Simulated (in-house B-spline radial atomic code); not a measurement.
# Po³³⁺: excited configurations

Aim: the energies of several excited configurations of Po³³⁺ above a reference configuration, each from its own self-consistent run.

The numbers are computed with in-house B-spline radial atomic code version 1 (Dirac-Hartree-Fock, average of configuration, Fermi nucleus, basis-set limit), except any that are marked as measured or tabulated.

## (1) The system

* element: polonium (Z = 84)
* charge: +33
* electrons: 51
* configuration: [Kr] 4d10 4f5
* Hamiltonian: Dirac-Coulomb
* nucleus: Fermi, rms radius 5.563 fm

Outer shells as boxes (Hund's rule):

[Kr] 4d10 4f5
```
[Kr] core
4d [↑↓][↑↓][↑↓][↑↓][↑↓]
4f [↑ ][↑ ][↑ ][↑ ][↑ ][  ][  ]
```

The boxes draw the filling by Hund's rule, which heavy ions in jj coupling don't follow; these runs average over all states of the configuration.

The run's settings:

```ini
Z = 84
electrons = 51.0
configuration = [Kr] 4d10 4f5
hamiltonian = dirac
method = hf
spin_polarised = False
nucleus = fermi
rms_radius = 5.5628
mass_number = 209
atomic_mass = 208.982430361
speed_of_light = 137.035999084
```

The reference is known from an earlier run: -21661.817335 hartree in all. Up to eight levels, counted from the top:

| orbital | occupation | energy (eV) | <r> (bohr) |
| --- | --- | --- | --- |
| 3d5/2 | 6 | -3921.76 | 0.1561 |
| 4s1/2 | 2 | -2120.30 | 0.3556 |
| 4p1/2 | 2 | -1982.07 | 0.3539 |
| 4p3/2 | 4 | -1823.80 | 0.3811 |
| 4d3/2 | 4 | -1598.53 | 0.3751 |
| 4d5/2 | 6 | -1567.09 | 0.3834 |
| 4f5/2 | 2.14286 | -1300.15 | 0.3602 |
| 4f7/2 | 2.85714 | -1292.01 | 0.3638 |

## (2) [Kr] 4d9 4f5 6s1

The run's settings:

```ini
Z = 84
electrons = 51.0
configuration = [Kr] 4d9 4f5 6s1
hamiltonian = dirac
method = hf
spin_polarised = False
nucleus = fermi
rms_radius = 5.5628
mass_number = 209
atomic_mass = 208.982430361
speed_of_light = 137.035999084
```

## (3) Run with [Kr] 4d10 4f4 8f1

Settings: those of step 2 with these lines changed.

```diff
@@ -2,3 +2,3 @@
 electrons = 51.0
-configuration = [Kr] 4d9 4f5 6s1
+configuration = [Kr] 4d10 4f4 8f1
 hamiltonian = dirac
```

## (4) Configuration [Kr] 4d9 4f5 7p1

Settings: those of step 3 with these lines changed.

```diff
@@ -2,3 +2,3 @@
 electrons = 51.0
-configuration = [Kr] 4d10 4f4 8f1
+configuration = [Kr] 4d9 4f5 7p1
 hamiltonian = dirac
```

## (5) Configuration [Kr] 4d10 4f4 6s1

Settings: those of step 4 with these lines changed.

```diff
@@ -2,3 +2,3 @@
 electrons = 51.0
-configuration = [Kr] 4d9 4f5 7p1
+configuration = [Kr] 4d10 4f4 6s1
 hamiltonian = dirac
```

## (6) [Kr] 4d10 4f4 7d1

Settings: those of step 5 with these lines changed.

```diff
@@ -2,3 +2,3 @@
 electrons = 51.0
-configuration = [Kr] 4d10 4f4 6s1
+configuration = [Kr] 4d10 4f4 7d1
 hamiltonian = dirac
```

Q: How far above the reference does each configuration lie (order and size, in eV)?

**Answer**, as computed:

| net move | configuration | energy above the reference (eV) | with Breit, QED, recoil (eV) | largest <r> (bohr) |
| --- | --- | --- | --- | --- |
| 4f → 6s | [Kr] 4d10 4f4 6s1 | 620.75 | 621.45 | 1.04 |
| 4f → 7d | [Kr] 4d10 4f4 7d1 | 895.98 | 896.06 | 1.68 |
| 4d → 6s | [Kr] 4d9 4f5 6s1 | 905.45 | 905.13 | 1.04 |
| 4f → 8f | [Kr] 4d10 4f4 8f1 | 1020.19 | 1020.16 | 2.37 |
| 4d → 7p | [Kr] 4d9 4f5 7p1 | 1145.04 | 1144.26 | 1.61 |

Quantum defects of the promoted electron, δ = n − ζ/√(−2ε) with ζ = 34 and ε its orbital energy in hartree:

| promotion | δ |
| --- | --- |
| 4f → 6s | 1.162 |
| 4f → 7d | 0.704 |
| 4d → 6s | 1.162 |
| 4f → 8f | 0.404 |
| 4d → 7p | 0.968 |

The energies run from 620.75 eV (4f → 6s) to 1145.04 eV (4d → 7p). Of those tabulated, the defect is largest for 6s (1.16) and least for 8f (0.40). Two partly filled shells share a symmetry and can mix in the average, which may lower the energy, for: 4f → 8f. These are averages over configurations, without correlation, not spectroscopic levels.

Cost: 6 timed runs behind this took 0.77 to 0.9 s of wall time each (median 0.83 s), on one thread (processor not recorded).
